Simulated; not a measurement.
**Ca2BPb: what a guessed cell relaxes into**

The task: take a trial cell of Ca2BPb to zero force and stress.

Method: DFT PBE, scalar-relativistic, plane waves, PAW.

### 1 The structure to begin with

It takes space group P4/mmm (No. 123, tetragonal). Conventional cell: a = 4.264 Å, b = 4.264 Å, c = 4.535 Å, α = 90.00°, β = 90.00°, γ = 90.00°. Ca (site symmetry mmm) is surrounded by 4 Ca at 3.01 Å and 4 B at 3.11 Å and 4 Pb at 3.11 Å. B (site symmetry 4/mmm) has 4 Pb at 3.01 Å and 8 Ca at 3.11 Å as nearest neighbours. Around Pb (site symmetry 4/mmm) lie 4 B at 3.01 Å and 8 Ca at 3.11 Å.

Structure file:

```
Ca B Pb
1.0
     4.26365    0.00000    0.00000
     0.00000    4.26365    0.00000
     0.00000    0.00000    4.53499
Ca B Pb
2 1 1
Cartesian
  2.1318 0.0000 2.2675
  0.0000 2.1318 2.2675
  0.0000 0.0000 0.0000
  2.1318 2.1318 0.0000
```

Recipe of the guess: species swapped into a database cell of ErIn2Sn (P4/mmm, No. 123), with B on the Er sites, Ca on the In sites and Pb on the Sn sites. The dimensions are guesses.

### 2 A first look at the guess

The input, input.yaml:

```yaml
crystal:
  lattice:
    - [4.26365158, 0.0, 0.0]
    - [0.0, 4.26365158, 0.0]
    - [0.0, 0.0, 4.53498612]
  atoms:
    - { symbol: Ca, position: [0.5, 0.0, 0.5] }
    - { symbol: Ca, position: [0.0, 0.5, 0.5] }
    - { symbol: B, position: [0.0, 0.0, 0.0] }
    - { symbol: Pb, position: [0.5, 0.5, 0.0] }
basis:
  ecutwfc: 420
kpoints:
  mp_grid: { grid: [4, 4, 4] }
hamiltonian:
  xc: pbe
scf:
  occupations: { method: gaussian, width: 0.1 }
  lower_state_search: "off"
output:
  forces: true
  stress: true
  eigenvalues: true
```

Launch:

```
$ dft run input.yaml --threads 1 --pin off --max-ram 2048MiB --backend cpu --events-out ev --progress --plain --runs-dir out
```

Output (excerpt; [...] marks lines left out):

```text
Warning: RAYON_NUM_THREADS=1 ignored (pool sized by the plan → 1); use --threads N
[...]
Pseudopotentials: kind: paw
Pseudopotential: Ca, paw, valence charge 10, recommended cutoff 420 eV (normal), Ca.paw
Pseudopotential: B, paw, valence charge 3, recommended cutoff 420 eV (normal), B.paw
Pseudopotential: Pb, paw, valence charge 14, recommended cutoff 420 eV (normal), Pb.paw
Functional definition: PBE
[...]
Crystal: 4 atoms, lattice volume = 82.440 Å³
Basis set: ecut = 420 eV, 1591 PW (Γ), exchange–correlation on 60×60×64 points (8 copies of the dense FFT grid, shifted against one another)
Bands: 23, of which v1, the nominal top of the filled ones, is band 19 counted from 1 (18 counted from 0)
Symmetry: 16 space group operations
Space group: P4/mmm (ITA 123), of the structure as read, at distance tolerance 4.4e-5 Å
k-points: 18 of 64
[...]
SCF iter   1: F=—  HF=-15694.243844 eV  |F-HF|=—  |Δ(HF+E_count)|=         —  Δρ=4.40e-3  dr2=4.67e-2  ethr=1.77e-3  ⟨swp⟩=8.1  Hψ=2189  notcnv=0
[...]
SCF iter   7: F=-15694.235819 eV  HF=-15694.235819 eV  |F-HF|=1.23e-9  |Δ(HF+E_count)|=   1.07e-8  Δρ=1.98e-6  dr2=5.87e-9  ethr=2.70e-10  ⟨swp⟩=6.0  Hψ=1733  notcnv=0
[...]
SCF converged after 7 iterations
Free energy (F): -15694.235819 eV
[...]
E sigma→0 (E₀):  -15694.230187 eV
Entropy (-TS):   -0.011263 eV (-2.816 meV/atom)
Fermi energy:    10.580954 eV
[...]
--- Forces (eV/Å), atoms counted from 1 ---
  atom   1  Ca     0.00000000     0.00000000     0.00000000
  atom   2  Ca     0.00000000    -0.00000000     0.00000000
  atom   3  B     -0.00000000     0.00000000     0.00000000
  atom   4  Pb     0.00000000     0.00000000     0.00000000
[...]
--- Stress (GPa, compression-positive) ---
        8.218142       0.000000       0.000000
        0.000000       8.218142       0.000000
        0.000000       0.000000       0.981466
  P = ⅓ Tr σ = 5.8059 GPa (58.059 kbar)
--- Band table (eV; the first three rows and the last of 18) ---
  k-point 0: bands = ["-30.5526", "-30.3381", "-11.9468", "-11.9468", "-11.5427", "-11.3136", "-11.2391", "-11.2391", "-6.2464", "-6.2317", "-6.2317", "-6.2085", "-6.1563", "0.3955", "6.3128", "9.4918", "9.5043", "9.5043", "10.0839", "11.6428", "12.2779", "12.7279", "12.7279"]
[...]
```

Run time: 2.5 s. Hardware: 1 thread of Arm Neoverse V2, shared host; peak memory 0.33 GiB.

The probe gives pressure 5.8 GPa, largest force 0.00 eV/Å, gap on this mesh none (metal). A guess like this is first relaxed loosely on the coarse mesh.

### 3 Coarse relaxation

Changes to input.yaml since step 2:

```diff
@@ -23 +23,6 @@
   eigenvalues: true
+relax:
+  adjacent_minimum: "off"
+  f_tol: 0.04
+  max_steps: 70
+  cell: { stress_tol: 0.4 }
```

Launch:

```
$ dft run input.yaml --threads 1 --pin off --max-ram 2048MiB --backend cpu --events-out ev --progress --plain --runs-dir out
```

Output:

```text
Warning: RAYON_NUM_THREADS=1 ignored (pool sized by the plan → 1); use --threads N
Engine: dft, aarch64-unknown-linux-gnu
Pseudopotentials: kind: paw
Pseudopotential: Ca, paw, valence charge 10, recommended cutoff 420 eV (normal), Ca.paw
Pseudopotential: B, paw, valence charge 3, recommended cutoff 420 eV (normal), B.paw
Pseudopotential: Pb, paw, valence charge 14, recommended cutoff 420 eV (normal), Pb.paw
Functional definition: PBE
  parameter kappa = 0.804
  parameter beta = 0.06672455060314922
  exchange = pbe_x(kappa = kappa, mu = beta*pi^2/3)
  correlation = pbe_c(beta = beta)
Crystal: 4 atoms, lattice volume = 82.440 Å³
Basis set: ecut = 420 eV, 1591 PW (Γ), exchange–correlation on 60×60×64 points (8 copies of the dense FFT grid, shifted against one another)
Bands: 23, of which v1, the nominal top of the filled ones, is band 19 counted from 1 (18 counted from 0)
Symmetry: 16 space group operations
Space group: P4/mmm (ITA 123), of the structure as read, at distance tolerance 4.4e-5 Å
k-points: 18 of 64
Non-local potential: Ca, projectors of the file, l = 0: 3, l = 1: 2, l = 2: 2
Non-local potential: B, projectors of the file, l = 0: 2, l = 1: 2, l = 2: 1
Non-local potential: Pb, projectors of the file, l = 0: 2, l = 1: 2, l = 2: 2, l = 3: 2
PAW form: soft (Blöchl's): semilocal exchange-correlation on the pseudo side does not see the compensation charge
PAW one-centre angular grid: Ca, 110 points (default); XC on 64 Gauss nodes
PAW one-centre angular grid: B, 110 points (default); XC on 64 Gauss nodes
PAW one-centre angular grid: Pb, 590 points (default); XC on 64 Gauss nodes
Initial density: superposition of atomic densities (neutral atoms: chi_scale 0, normalization atom), corrected by the library's trained network
Initial wavefunctions: pseudopotential atomic-orbital guess
Functional: x = pbe(κ = 0.804, μ = 0.2195149727645171), c = pbe(β = 0.06672455060314922)
SCF iter   1: F=—  HF=-15694.243844 eV  |F-HF|=—  |Δ(HF+E_count)|=         —  Δρ=4.40e-3  dr2=4.67e-2  ethr=1.77e-3  ⟨swp⟩=8.1  Hψ=2189  notcnv=0
preconditioner: auto → Resta (q_TF=auto, 2.387 Å⁻¹)  ε∞=3.1  [insulator: Δε(μ)=0.160 eV  Ē_g=16.285 eV  σ=0.100 eV  W_gap=0.74  n_scr=18 (ndim 8)  ℏωp=23.5 eV  f_vac=0.000  D(μ)=2.03/eV (n_scr^D=18)  ε∞_Penn≈3.1]
SCF iter   2: F=—  HF=-15694.236182 eV  |F-HF|=—  |Δ(HF+E_count)|=   7.66e-3  Δρ=1.44e-3  dr2=3.05e-3  ethr=1.26e-4  ⟨swp⟩=2.0  Hψ=621  notcnv=0
preconditioner: auto → Kerker (q_TF=auto, 2.387 Å⁻¹)  [metal: Δε(μ)=0.093 eV  Ē_g=16.301 eV  σ=0.100 eV  W_gap=0.47  n_scr=18 (ndim 8)  ℏωp=23.5 eV  f_vac=0.000  D(μ)=2.33/eV (n_scr^D=18)]
SCF iter   3: F=—  HF=-15694.236009 eV  |F-HF|=—  |Δ(HF+E_count)|=   1.73e-4  Δρ=8.15e-4  dr2=1.14e-3  ethr=8.24e-6  ⟨swp⟩=2.0  Hψ=490  notcnv=0
SCF iter   4: F=—  HF=-15694.235838 eV  |F-HF|=—  |Δ(HF+E_count)|=   1.72e-4  Δρ=1.55e-4  dr2=4.62e-5  ethr=3.08e-6  ⟨swp⟩=2.0  Hψ=495  notcnv=0
SCF iter   5: F=—  HF=-15694.235818 eV  |F-HF|=—  |Δ(HF+E_count)|=   1.92e-5  Δρ=3.71e-5  dr2=1.52e-6  ethr=1.25e-7  ⟨swp⟩=2.9  Hψ=749  notcnv=0
SCF iter   6: F=—  HF=-15694.235819 eV  |F-HF|=—  |Δ(HF+E_count)|=   1.19e-7  Δρ=1.16e-5  dr2=1.32e-7  ethr=4.10e-9  ⟨swp⟩=2.0  Hψ=510  notcnv=0
SCF iter   7: F=-15694.235819 eV  HF=-15694.235819 eV  |F-HF|=1.21e-9  |Δ(HF+E_count)|=   1.08e-8  Δρ=1.98e-6  dr2=5.86e-9  ethr=2.70e-10  ⟨swp⟩=6.2  Hψ=1741  notcnv=0
SCF 1 converged in 7 iterations: F = -15694.235819 eV  dr2 = 5.86e-9
relax step   1: F+E_penalty+E_count = -15694.23581860 eV  Δ(F+E_penalty+E_count) = +0.000e0 eV  max|allowed force component| = 5.003e-28 eV/Å  Δτ_max = 0.0000 Å  P = +5.806 GPa  Ω = 82.440 Å³  (7 SCF iters, dr2 threshold 1.00e-7 eV, accepted)
Crystal: 4 atoms, lattice volume = 90.611 Å³
Basis set: ecut = 420 eV, 1783 PW (Γ), exchange–correlation on 60×60×64 points (8 copies of the dense FFT grid, shifted against one another)
Initial density: handed on by an earlier stage of this run
Initial wavefunctions: those handed on with the density
iter 1 solved again at ethr=4.91e-4 eV; its pass at ethr=3.10e-3 eV (dr2=1.82e-1 eV) is discarded
SCF iter   1: F=—  HF=-15694.559741 eV  |F-HF|=—  |Δ(HF+E_count)|=         —  Δρ=7.73e-3  dr2=1.85e-1  ethr=4.91e-4  ⟨swp⟩=1.0  Hψ=2687  notcnv=0
preconditioner: auto → Kerker (q_TF=auto, 2.350 Å⁻¹)  [metal: Δε(μ)=0.020 eV  Ē_g=16.354 eV  σ=0.100 eV  W_gap=0.11  n_scr=18 (ndim 8)  ℏωp=22.4 eV  f_vac=0.000  D(μ)=2.98/eV (n_scr^D=26)]
SCF iter   2: F=—  HF=-15694.523990 eV  |F-HF|=—  |Δ(HF+E_count)|=   3.58e-2  Δρ=4.48e-3  dr2=6.35e-2  ethr=4.91e-4  ⟨swp⟩=1.9  Hψ=484  notcnv=0
SCF iter   3: F=—  HF=-15694.505098 eV  |F-HF|=—  |Δ(HF+E_count)|=   1.89e-2  Δρ=9.86e-4  dr2=2.79e-3  ethr=1.72e-4  ⟨swp⟩=2.3  Hψ=582  notcnv=0
SCF iter   4: F=—  HF=-15694.504282 eV  |F-HF|=—  |Δ(HF+E_count)|=   8.16e-4  Δρ=2.82e-4  dr2=1.78e-4  ethr=7.53e-6  ⟨swp⟩=2.0  Hψ=552  notcnv=0
SCF iter   5: F=—  HF=-15694.504203 eV  |F-HF|=—  |Δ(HF+E_count)|=   7.86e-5  Δρ=1.22e-4  dr2=2.22e-5  ethr=4.81e-7  ⟨swp⟩=2.0  Hψ=491  notcnv=0
SCF iter   6: F=—  HF=-15694.504202 eV  |F-HF|=—  |Δ(HF+E_count)|=   1.13e-6  Δρ=2.31e-5  dr2=4.34e-7  ethr=6.00e-8  ⟨swp⟩=2.0  Hψ=595  notcnv=0
SCF iter   7: F=-15694.504202 eV  HF=-15694.504202 eV  |F-HF|=9.75e-10  |Δ(HF+E_count)|=   5.26e-8  Δρ=6.66e-6  dr2=3.26e-8  ethr=1.08e-9  ⟨swp⟩=6.2  Hψ=1979  notcnv=0
SCF 2 converged in 7 iterations: F = -15694.504202 eV  dr2 = 3.26e-8
relax step   2: F+E_penalty+E_count = -15694.50420202 eV  Δ(F+E_penalty+E_count) = -2.684e-1 eV  max|allowed force component| = 1.471e-28 eV/Å  Δτ_max = 0.0000 Å  P = +1.359 GPa  Ω = 90.611 Å³  energy of the carried Pulay correction = -1.491e-3 eV  (7 SCF iters, dr2 threshold 4.00e-7 eV, accepted)
Crystal: 4 atoms, lattice volume = 93.625 Å³
Basis set: ecut = 420 eV, 1823 PW (Γ), exchange–correlation on 60×60×64 points (8 copies of the dense FFT grid, shifted against one another)
iter 1 solved again at ethr=3.25e-4 eV; its pass at ethr=3.10e-3 eV (dr2=1.20e-1 eV) is discarded
SCF iter   1: F=—  HF=-15694.626453 eV  |F-HF|=—  |Δ(HF+E_count)|=         —  Δρ=6.82e-3  dr2=1.22e-1  ethr=3.25e-4  ⟨swp⟩=1.0  Hψ=2719  notcnv=0
preconditioner: auto → Kerker (q_TF=auto, 2.337 Å⁻¹)  [metal: Δε(μ)=0.033 eV  Ē_g=11.720 eV  σ=0.100 eV  W_gap=0.18  n_scr=18 (ndim 8)  ℏωp=17.6 eV  f_vac=0.000  D(μ)=4.21/eV (n_scr^D=30)]
SCF iter   2: F=—  HF=-15694.607917 eV  |F-HF|=—  |Δ(HF+E_count)|=   1.85e-2  Δρ=3.03e-3  dr2=2.16e-2  ethr=3.25e-4  ⟨swp⟩=1.8  Hψ=433  notcnv=0
SCF iter   3: F=—  HF=-15694.603015 eV  |F-HF|=—  |Δ(HF+E_count)|=   4.90e-3  Δρ=1.17e-3  dr2=3.46e-3  ethr=5.84e-5  ⟨swp⟩=2.0  Hψ=466  notcnv=0
SCF iter   4: F=—  HF=-15694.602059 eV  |F-HF|=—  |Δ(HF+E_count)|=   9.56e-4  Δρ=2.30e-4  dr2=9.31e-5  ethr=9.34e-6  ⟨swp⟩=2.0  Hψ=501  notcnv=0
SCF iter   5: F=—  HF=-15694.602123 eV  |F-HF|=—  |Δ(HF+E_count)|=   6.41e-5  Δρ=7.57e-5  dr2=7.19e-6  ethr=2.52e-7  ⟨swp⟩=2.1  Hψ=507  notcnv=0
SCF iter   6: F=-15694.602124 eV  HF=-15694.602124 eV  |F-HF|=7.12e-8  |Δ(HF+E_count)|=   1.59e-6  Δρ=1.43e-5  dr2=2.12e-7  ethr=1.08e-9  ⟨swp⟩=5.1  Hψ=2309  notcnv=0
SCF 3 converged in 6 iterations: F = -15694.602124 eV  dr2 = 2.12e-7
relax step   3: F+E_penalty+E_count = -15694.60212438 eV  Δ(F+E_penalty+E_count) = -9.792e-2 eV  max|allowed force component| = 1.504e-29 eV/Å  Δτ_max = 0.0000 Å  P = +0.745 GPa  Ω = 93.625 Å³  energy of the carried Pulay correction = -1.956e-3 eV  (6 SCF iters, dr2 threshold 4.00e-7 eV, accepted)
[... 11 lines left out ...]
relax step   4: F+E_penalty+E_count = -15694.65070654 eV  Δ(F+E_penalty+E_count) = -4.858e-2 eV  max|allowed force component| = 5.522e-29 eV/Å  Δτ_max = 0.0000 Å  P = +0.006 GPa  Ω = 95.926 Å³  energy of the carried Pulay correction = -2.314e-3 eV  (6 SCF iters, dr2 threshold 4.00e-7 eV, accepted)
[... 11 lines left out ...]
relax step   5: F+E_penalty+E_count = -15694.81031631 eV  Δ(F+E_penalty+E_count) = -1.596e-1 eV  max|allowed force component| = 4.980e-30 eV/Å  Δτ_max = 0.0000 Å  P = +0.084 GPa  Ω = 96.812 Å³  energy of the carried Pulay correction = -2.396e-3 eV  (6 SCF iters, dr2 threshold 4.00e-7 eV, accepted)
[... 11 lines left out ...]
relax step   6: F+E_penalty+E_count = -15694.86359722 eV  Δ(F+E_penalty+E_count) = -5.328e-2 eV  max|allowed force component| = 5.374e-30 eV/Å  Δτ_max = 0.0000 Å  P = +0.300 GPa  Ω = 96.387 Å³  energy of the carried Pulay correction = -2.264e-3 eV  (6 SCF iters, dr2 threshold 4.00e-7 eV, accepted)
[... 10 lines left out ...]
relax step   7: F+E_penalty+E_count = -15694.86803704 eV  Δ(F+E_penalty+E_count) = -4.440e-3 eV  max|allowed force component| = 4.930e-30 eV/Å  Δτ_max = 0.0000 Å  P = -0.055 GPa  Ω = 97.094 Å³  energy of the carried Pulay correction = -2.395e-3 eV  (5 SCF iters, dr2 threshold 4.00e-7 eV, accepted)
[... 11 lines left out ...]
relax step   8: F+E_penalty+E_count = -15694.89513550 eV  Δ(F+E_penalty+E_count) = -2.710e-2 eV  max|allowed force component| = 2.026e-29 eV/Å  Δτ_max = 0.0000 Å  P = +0.359 GPa  Ω = 97.094 Å³  stress off target by 6.18e-1 GPa  SCF on the basis re-selected at this cell (its energy is not comparable with the rows above)  (6 SCF iters)
[... 11 lines left out ...]
relax step   9: F+E_penalty+E_count = -15694.89798501 eV  Δ(F+E_penalty+E_count) = -2.850e-3 eV  max|allowed force component| = 2.334e-28 eV/Å  Δτ_max = 0.0000 Å  P = +0.081 GPa  Ω = 97.835 Å³  energy of the carried Pulay correction = -1.133e-4 eV  (5 SCF iters, dr2 threshold 4.00e-7 eV, accepted)
iter 1 solved again at ethr=1.50e-7 eV; its pass at ethr=3.10e-3 eV (dr2=5.56e-5 eV) is discarded
SCF iter   1: F=—  HF=-15694.898100 eV  |F-HF|=—  |Δ(HF+E_count)|=         —  Δρ=1.59e-5  dr2=1.24e-7  ethr=1.50e-7  ⟨swp⟩=3.6  Hψ=3370  notcnv=0
preconditioner: auto → Kerker (q_TF=auto, 2.320 Å⁻¹)  [metal: Δε(μ)=0.100 eV  Ē_g=11.450 eV  σ=0.100 eV  W_gap=0.44  n_scr=18 (ndim 8)  ℏωp=17.2 eV  f_vac=0.000  D(μ)=1.22/eV (n_scr^D=4)]
SCF iter   2: F=—  HF=-15694.898116 eV  |F-HF|=—  |Δ(HF+E_count)|=   1.66e-5  Δρ=9.00e-6  dr2=6.38e-8  ethr=3.34e-10  ⟨swp⟩=2.1  Hψ=705  notcnv=0
SCF iter   3: F=—  HF=-15694.898117 eV  |F-HF|=—  |Δ(HF+E_count)|=   1.45e-7  Δρ=1.94e-6  dr2=8.22e-9  ethr=1.72e-10  ⟨swp⟩=2.0  Hψ=475  notcnv=0
SCF iter   4: F=-15694.898117 eV  HF=-15694.898117 eV  |F-HF|=1.21e-9  |Δ(HF+E_count)|=   1.42e-9  Δρ=8.18e-7  dr2=4.86e-10  ethr=6.92e-12  ⟨swp⟩=5.3  Hψ=1591  notcnv=0
SCF 10 converged in 4 iterations: F = -15694.898117 eV  dr2 = 4.86e-10
relax step  10: F+E_penalty+E_count = -15694.89811654 eV  Δ(F+E_penalty+E_count) = -1.315e-4 eV  max|allowed force component| = 7.652e-29 eV/Å  Δτ_max = 0.0000 Å  P = +0.081 GPa  Ω = 97.835 Å³  stress off target by 1.19e-1 GPa  SCF on the basis re-selected at this cell (its energy is not comparable with the rows above)  (4 SCF iters)
basis re-selected at this cell: Δ(F+E_penalty+E_count) = -1.315e-4 eV, ΔP = -0.000 GPa vs the last step (what re-selecting the basis moved, of the pressure what is left beyond the Pulay correction that the steps carried, after the strain that the cell walked since its last selection, with what the two solves' SCF thresholds leave and, on support functions, any second-order correction that the steps lacked; it is no measure of the basis error at this ecutwfc). This SCF's stress stands 1.19e-1 GPa from its target on what of the cell is left free (relax.cell.stress_tol is 4.00e-1 GPa) and its largest allowed force component is 7.65e-29 eV/Å (relax.f_tol is 4.00e-2 eV/Å): within both
SCF converged after 4 iterations
Free energy (F): -15694.898117 eV
Harris-Foulkes:  -15694.898117 eV  (|F-HF|=1.21e-9)
Internal energy: -15694.891992 eV  (E = F + TS)
E sigma→0 (E₀):  -15694.895054 eV
Entropy (-TS):   -0.006124 eV (-1.531 meV/atom)
Fermi energy:    8.298893 eV
--- Per-component energies (eV) ---
  E_band       = -323.770117
  E_kinetic    = 886.031692
  E_local      = -2673.015356  (includes V_loc(G=0)·N_el)
  E_nonlocal   = 490.518440
  E_hartree    = 976.606357
  E_xc         = -524.070534
  E_vxc        = -509.003805  (∫ρ·V_xc dr)
  E_paw        = -12203.571031  (= ΣΔE_a)
  E_vpaw       = -471.513806  (= ΣTr[D̂ρ^β])
  E_aug_tail   = 0.000037  (compensation charges beyond the density's cutoff)
  E_ewald      = -2647.391597
  E_smearing   = -0.006124  (= −TS)
  E_closure    = -0.000000  (closes the sum)
  Σ components = -15694.898117   (vs F -15694.898117, Δ=0.00e0)
--- Forces (eV/Å), atoms counted from 1 ---
  atom   1  Ca     0.00000000    -0.00000000     0.00000000
  atom   2  Ca     0.00000000    -0.00000000     0.00000000
  atom   3  B      0.00000000     0.00000000     0.00000000
  atom   4  Pb    -0.00000000    -0.00000000     0.00000000
  max |Σ_I F_I| component: 1.29e-28 eV/Å
--- Stress (GPa, compression-positive) ---
        0.119336       0.000000       0.000000
        0.000000       0.119336       0.000000
        0.000000       0.000000       0.003405
  P = ⅓ Tr σ = 0.0807 GPa (0.807 kbar)
--- Band table (eV; the first three rows and the last of 18) ---
  k-point 0: bands = ["-32.6717", "-32.6386", "-13.8202", "-13.8202", "-13.6479", "-13.6065", "-13.6065", "-13.6051", "-8.3159", "-8.2928", "-8.2928", "-8.2863", "-8.2151", "-1.1277", "2.9764", "6.9388", "6.9388", "9.6122", "9.6495", "9.7750", "9.8258", "10.8169", "10.8169"]
  k-point 1: bands = ["-32.6685", "-32.6358", "-13.8204", "-13.8204", "-13.7047", "-13.6540", "-13.6030", "-13.6030", "-8.2902", "-8.2902", "-8.2704", "-8.2514", "-8.2122", "-0.5857", "3.4012", "6.4722", "6.7369", "6.7369", "8.5139", "9.9921", "10.2905", "10.2905", "10.7454"]
  k-point 2: bands = ["-32.6654", "-32.6329", "-13.8207", "-13.8207", "-13.7605", "-13.7023", "-13.5994", "-13.5994", "-8.2875", "-8.2875", "-8.2549", "-8.2093", "-8.1867", "0.2147", "4.0676", "4.5110", "6.5488", "6.5488", "6.8653", "9.9297", "9.9297", "10.1807", "12.8488"]
  k-point 17: bands = ["-32.6491", "-32.6491", "-13.8832", "-13.7544", "-13.7199", "-13.7199", "-13.6502", "-13.5435", "-8.3312", "-8.3312", "-8.2762", "-8.2166", "-8.1833", "0.2723", "3.2721", "6.2526", "6.5778", "6.5778", "7.4546", "9.3727", "9.3727", "12.0412", "12.0412"]
--- Relaxed structure (8 steps of the walk, 8 accepted, 2 SCFs on fresh bases) ---
  F+E_penalty+E_count = -15694.89811654 eV   max|allowed force component| = 7.652e-29 eV/Å   (the final SCF, on the basis selected at the relaxed cell)
  cell:  # Å, volume = 97.8346 Å³
    - [5.030823472177879, 5.282835635822465e-33, 0.0]
    - [4.905490233263718e-33, 5.030823472177879, 0.0]
    - [0.0, 0.0, 3.865575109329395]
  atoms:
    - { symbol: Ca, position: [0.49999999999999994, -9.009919001137606e-35, 0.4999999999999999] }
    - { symbol: Ca, position: [-1.357470568724027e-33, 0.49999999999999994, 0.4999999999999999] }
    - { symbol: B, position: [1.0337861958936845e-33, 8.471750032648598e-35, 0.0] }
    - { symbol: Pb, position: [0.49999999999999994, 0.49999999999999994, 0.0] }
```

It took 23 s on 1 thread of Arm Neoverse V2, shared host; peak memory 0.37 GiB.

Step by step:

| step | E - E(step 1) (eV/cell) | largest force component (eV/Å) | pressure (GPa) | volume (Å³) |
| --- | --- | --- | --- | --- |
| 1 | 0.0000 | 0.0000 | 5.81 | 82.44 |
| 2 | -0.2684 | 0.0000 | 1.36 | 90.61 |
| 3 | -0.3663 | 0.0000 | 0.74 | 93.63 |
| 4 | -0.4149 | 0.0000 | 0.01 | 95.93 |
| 5 | -0.5745 | 0.0000 | 0.08 | 96.81 |
| 6 | -0.6278 | 0.0000 | 0.30 | 96.39 |
| 7 | -0.6322 | 0.0000 | -0.06 | 97.09 |
| 8 | -0.6593 | 0.0000 | 0.36 | 97.09 |
| 9 | -0.6622 | 0.0000 | 0.08 | 97.83 |
| 10 | -0.6623 | 0.0000 | 0.08 | 97.83 |

Step 1 is the start. Steps 8, 10 each repeat the geometry before them on a plane-wave basis chosen anew, so the energy can jump there without any move.

|  | before | after | change |
| --- | --- | --- | --- |
| a (Å) | 4.264 | 5.031 | +18.0 % |
| b (Å) | 4.264 | 5.031 | +18.0 % |
| c (Å) | 4.535 | 3.866 | -14.8 % |
| volume (Å³/atom) | 20.61 | 24.46 | +18.7 % |
| shortest distance (Å) | 3.015 | 3.172 | +5.2 % |
| space group (0.01 Å) | P4/mmm | P4/mmm | same |

The run keeps the 16 symmetry operations of the start, so it could not have lowered the symmetry.

(Part 1 of 2 ends here.)
